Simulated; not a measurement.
# GaBHCl+ (doublet): trial inputs and their diagnosis

3 inputs are run for GaBHCl+ (doublet) as typed; the log has to tell whether the result can be used and what must change.

Method: the settings change from run to run; program: unnamed code, Gaussian basis.

26 further runs of the same task are left out: 2 for a known fault of the program, 13 that didn't finish, 11 set aside as unsound or not needed. Runs told in other sessions of the task aren't counted.

## Step 1: The system

The geometry is a PBE0/def2-TZVP stationary point (not a proven minimum) of the parent state, kept for this charge and spin. No spin-orbit coupling is included. The filled d shell of Ga may be among the frozen orbitals whatever the setting's name suggests.

4 atoms, charge 1, spin multiplicity 2.

Atoms are counted from 1 here; the program's logs count them from 0.

Bond lengths: B1–Ga2 1.909 Å, B1–H4 1.183 Å, Ga2–Cl3 2.110 Å. Angles: Ga2–B1–H4 148.6°, B1–Ga2–Cl3 161.5°.

Coordinates:

```csv
atom,x (Å),y (Å),z (Å)
B1,0.0000,-0.3428,2.2964
Ga2,0.0000,0.0981,0.4394
Cl3,0.0000,-0.0891,-1.6618
H4,0.0000,0.0237,3.4216
```

## Step 2: Try 1

File in.yaml:

```yaml
crystal:
  periodic: [false, false, false]
  atoms:
    - {symbol: B, position_ang: [0.000000, -0.181424, 1.215245]}
    - {symbol: Ga, position_ang: [0.000000, 0.051930, 0.232552]}
    - {symbol: Cl, position_ang: [0.000000, -0.047161, -0.879399]}
    - {symbol: H, position_ang: [0.000000, 0.012550, 1.810694]}
basis:
  gaussian: {orbitals: 6-31G}
total_charge: 1
magnetization: {spin_polarized: true, initial_magnetization: 1}
hamiltonian: {xc: hf}
output: {orbitals: {seedname: orbitals}}
```

Run with:

```
$ dft run in.yaml --threads 1 --pin off --events-out ev --progress --plain --max-ram 2393MiB
```

The log of the run:

```text
Functional definition: HF
  name "HF"
  cite "Fock, Z. Phys. 61, 126 (1930) doi:10.1007/BF01340294"
  parent pbe
  exchange = exact_x
  correlation = 0
556 factors; integrals over basis functions are off by at most 1.5e-4 eV
mean field evaluation 1: about -65392.9684 eV, gradient 2.4e1 eV
mean field evaluation 2: about -65393.3755 eV, gradient 2.3e1 eV
mean field evaluation 4: about -65395.9243 eV, gradient 3.0e0 eV
mean field evaluation 8: about -65396.4338 eV, gradient 1.2e0 eV
mean field evaluation 16: about -65396.8992 eV, gradient 1.8e-5 eV
mean field evaluation 32: about -65396.8994 eV, gradient 6.1e-3 eV
mean field evaluation 64: about -65397.0743 eV, gradient 6.6e-6 eV
mean field evaluation 96: about -65396.9864 eV, gradient 2.8e0 eV
mean field evaluation 128: about -65397.0090 eV, gradient 1.3e-1 eV
mean field evaluation 160: about -65397.0632 eV, gradient 2.9e-1 eV
mean field evaluation 192: about -65396.9102 eV, gradient 1.8e-1 eV
mean field evaluation 224: about -65397.0604 eV, gradient 4.7e-1 eV
mean field evaluation 256: about -65395.7821 eV, gradient 1.3e-1 eV
mean field evaluation 288: about -65397.0482 eV, gradient 2.5e-1 eV
mean field evaluation 320: about -65396.8992 eV, gradient 7.6e-4 eV
mean field -65397.07431506 eV, -2403.2981533495 hartree, gradient 4.4e-6 eV, S^2 1.665101; 6 other end points of the search recorded, 0 dependent functions left out
reference -65397.07431506 eV, -2403.2981533495 hartree; 27, 26 occupied and 26, 27 virtual orbitals, 556 factors
Total energy: -65397.07431506 eV, -2403.2981533495 hartree
```

Wall time 6 s (1 thread of Arm Neoverse V1, shared host).

Diagnosis: The run converged, which proves nothing about the input. The coordinates are scaled by the bohr-ångström factor. The shortest distance is 0.63 Å, against 1.18 Å in the geometry of step 1. Its energy belongs to another geometry. To mend it, restore the coordinates in ångström.

## Step 3: Try 2

File in.yaml:

```yaml
crystal:
  periodic: [false, false, false]
  atoms:
    - {symbol: B, position_ang: [0.000000, -0.342826, 2.296381]}
    - {symbol: Ga, position_ang: [0.000000, 0.098129, 0.439441]}
    - {symbol: Cl, position_ang: [0.000000, -0.089117, -1.661752]}
    - {symbol: H, position_ang: [0.000000, 0.023715, 3.421568]}
basis:
  gaussian: {orbitals: cc-pVDZ}
total_charge: 1
magnetization: {spin_polarized: false, initial_magnetization: 1}
correlation: {active_space: {window: {electrons: 3, orbitals: 3}, places: [1, 2]}}
scf: {lower_state_search: off}
```

Launched as before.

The log of the run:

```text
Error: invalid value for `correlation.active_space`: name one of window, places and ras
```

It took 0.03 s on 1 thread of Arm Neoverse V1, shared host.

Diagnosis: The run was refused. The active space is defined twice. Fix: keep one definition.

## Step 4: Try 3

File in.yaml:

```yaml
crystal:
  periodic: [false, false, false]
  atoms:
    - {symbol: B, position_ang: [0.000000, -0.342826, 2.296381]}
    - {symbol: Ga, position_ang: [0.000000, 0.098129, 0.439441]}
    - {symbol: Cl, position_ang: [0.000000, -0.089117, -1.661752]}
    - {symbol: H, position_ang: [0.000000, 0.023715, 3.421568]}
basis:
  gaussian: {orbitals: cc-pVDZ}
total_charge: 1
magnetization: {spin_polarized: false, initial_magnetization: 1}
hamiltonian: {xc: {name: B3LYP}}
correlation: {method: ccsd_t, frozen_orbitals: {B: 0}}
```

Same command.

The log of the run:

```text
Functional definition: B3LYP
  name "B3LYP"
  cite "Stephens, Devlin, Chabalowski & Frisch, J. Phys. Chem. 98, 11623 (1994) doi:10.1021/j100096a001"
  cite "Becke, Phys. Rev. A 38, 3098 (1988) doi:10.1103/PhysRevA.38.3098"
  cite "Lee, Yang & Parr, Phys. Rev. B 37, 785 (1988) doi:10.1103/PhysRevB.37.785"
  cite "Vosko, Wilk & Nusair, Can. J. Phys. 58, 1200 (1980) doi:10.1139/p80-159"
  parameter a0 = 0.2
  parameter ax = 0.72
  parameter ac = 0.81
  exchange = (1 - a0 - ax)*slater_x + ax*b88_x + a0*exact_x
  correlation = (1 - ac)*vwn_rpa_c + ac*lyp_c
Error: "frozen_orbitals" has no count for Ga
```

Wall time 0.06 s (1 thread of Arm Neoverse V1, shared host).

Diagnosis: The run was refused. The frozen-orbital counts are incomplete or too large. To mend it, leave frozen_orbitals out, or give each element a count that its core has.

## Step 5: Summary

```
try                level      ended                                                   cause    time
  1       HF (UHF)/6-31G  converged  the coordinates are scaled by the bohr-ångström factor     6 s
  2  CASSCF(3,3)/cc-pVDZ    refused                       the active space is defined twice  0.03 s
  3      CCSD(T)/cc-pVDZ    refused   the frozen-orbital counts are incomplete or too large  0.06 s
```

1 converged, 2 refused. The input that converges on a wrong geometry or spin is the dangerous one: no error points at it, so geometry and ⟨S²⟩ have to be checked.
